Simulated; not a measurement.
**ZrOs2: one candidate structure**

Aim: relax ZrOs2 from this start, structure reported for this formula (P6_3/mmc, No. 194), and see where it ends.

Computed with an electronic-structure code (DFT PBE, scalar-relativistic, plane waves, PAW, unless a step's input says otherwise).

### Step 1. The system as given

It takes space group P6_3/mmc (No. 194, hexagonal). Conventional cell: a = 5.189 Å, b = 5.189 Å, c = 8.526 Å, α = 90.00°, β = 90.00°, γ = 120.00°. Around Zr (site symmetry 3m) lie 12 Os at 3.01 to 3.08 Å and 4 Zr at 3.14 to 3.31 Å. Os (site symmetry mm2) has 6 Os at 2.59 to 2.61 Å as nearest neighbours. Os (site symmetry -3m) has 6 Os at 2.61 Å as nearest neighbours.

Structure file:

```
Zr Os
1.0
     5.18900    0.00000    0.00000
    -2.59450    4.49381    0.00000
     0.00000    0.00000    8.52600
Zr Os
4 8
Direct
  0.33333 0.66667 0.05600
  0.66667 0.33333 0.55600
  0.33333 0.66667 0.44400
  0.66667 0.33333 0.94400
  0.83300 0.66600 0.25000
  0.16700 0.83300 0.75000
  0.33400 0.16700 0.25000
  0.16700 0.33400 0.75000
  0.83300 0.16700 0.25000
  0.66600 0.83300 0.75000
  0.00000 0.00000 0.00000
  0.00000 0.00000 0.50000
```

### Step 2. Quick check of gap, pressure and forces

input.yaml reads:

```yaml
crystal:
  lattice:
    - [5.1890018099, 0.0, 0.0]
    - [-2.5945009049, 4.4938073876, 0.0]
    - [0.0, 0.0, 8.526]
  atoms:
    - { symbol: Zr, position: [0.3333333333, 0.6666666667, 0.056] }
    - { symbol: Zr, position: [0.6666666667, 0.3333333333, 0.556] }
    - { symbol: Zr, position: [0.3333333333, 0.6666666667, 0.444] }
    - { symbol: Zr, position: [0.6666666667, 0.3333333333, 0.944] }
    - { symbol: Os, position: [0.833, 0.666, 0.25] }
    - { symbol: Os, position: [0.167, 0.833, 0.75] }
    - { symbol: Os, position: [0.334, 0.167, 0.25] }
    - { symbol: Os, position: [0.167, 0.334, 0.75] }
    - { symbol: Os, position: [0.833, 0.167, 0.25] }
    - { symbol: Os, position: [0.666, 0.833, 0.75] }
    - { symbol: Os, position: [0.0, 0.0, 0.0] }
    - { symbol: Os, position: [0.0, 0.0, 0.5] }
basis:
  ecutwfc: 420
kpoints:
  mp_grid: { grid: [6, 6, 2] }
hamiltonian:
  xc: pbe
scf:
  occupations: { method: gaussian, width: 0.1 }
  lower_state_search: "off"
output:
  forces: true
  stress: true
  eigenvalues: true
```

On the command line:

```sh
dft run input.yaml --threads 1 --pin off --max-ram 2560MiB --backend cpu --events-out ev --progress --plain --runs-dir out
```

What it wrote, shortened:

```text
Warning: RAYON_NUM_THREADS=1 ignored (pool sized by the plan → 1); use --threads N
[...]
Pseudopotentials: kind: paw
Pseudopotential: Zr, paw, valence charge 12, recommended cutoff 420 eV (normal), Zr.paw
Pseudopotential: Os, paw, valence charge 16, recommended cutoff 420 eV (normal), Os.paw
Functional definition: PBE
[...]
Crystal: 12 atoms, lattice volume = 198.812 Å³
Basis set: ecut = 420 eV, 3887 PW (Γ), exchange–correlation on 72×72×120 points (8 copies of the dense FFT grid, shifted against one another)
Bands: 106, of which v1, the nominal top of the filled ones, is band 88 counted from 1 (87 counted from 0)
Symmetry: 24 space group operations
[...]
Entropy (-TS):   -0.065866 eV (-5.489 meV/atom)
Fermi energy:    21.139078 eV
[...]
--- Forces (eV/Å), atoms counted from 1 ---
  atom   1  Zr     0.00000000    -0.00000000     0.98627840
  atom   2  Zr    -0.00000000     0.00000000     0.98627840
  atom   3  Zr     0.00000000     0.00000000    -0.98627840
  atom   4  Zr    -0.00000000    -0.00000000    -0.98627840
  atom   5  Os    -0.00000000    -1.55516078    -0.00000000
  atom   6  Os     1.34680874    -0.77758039    -0.00000000
  atom   7  Os     1.34680874     0.77758039    -0.00000000
  atom   8  Os     0.00000000     1.55516078     0.00000000
[...]
--- Stress (GPa, compression-positive) ---
        7.106335       0.000000       0.000000
       -0.000000       7.106335      -0.000000
        0.000000      -0.000000       7.092714
  P = ⅓ Tr σ = 7.1018 GPa (71.018 kbar)
--- Band table (eV; the first three rows and the last of 14) ---
[...]
```

Wall time 13 s (1 thread of Arm Neoverse V1, shared host); peak memory 0.58 GiB.

From the probe: pressure 7.1 GPa, largest force 1.56 eV/Å, gap on this mesh none (metal). Stress or forces are large, so a loose relaxation on a coarse mesh comes first.

(Part 1 of 3 ends here.)
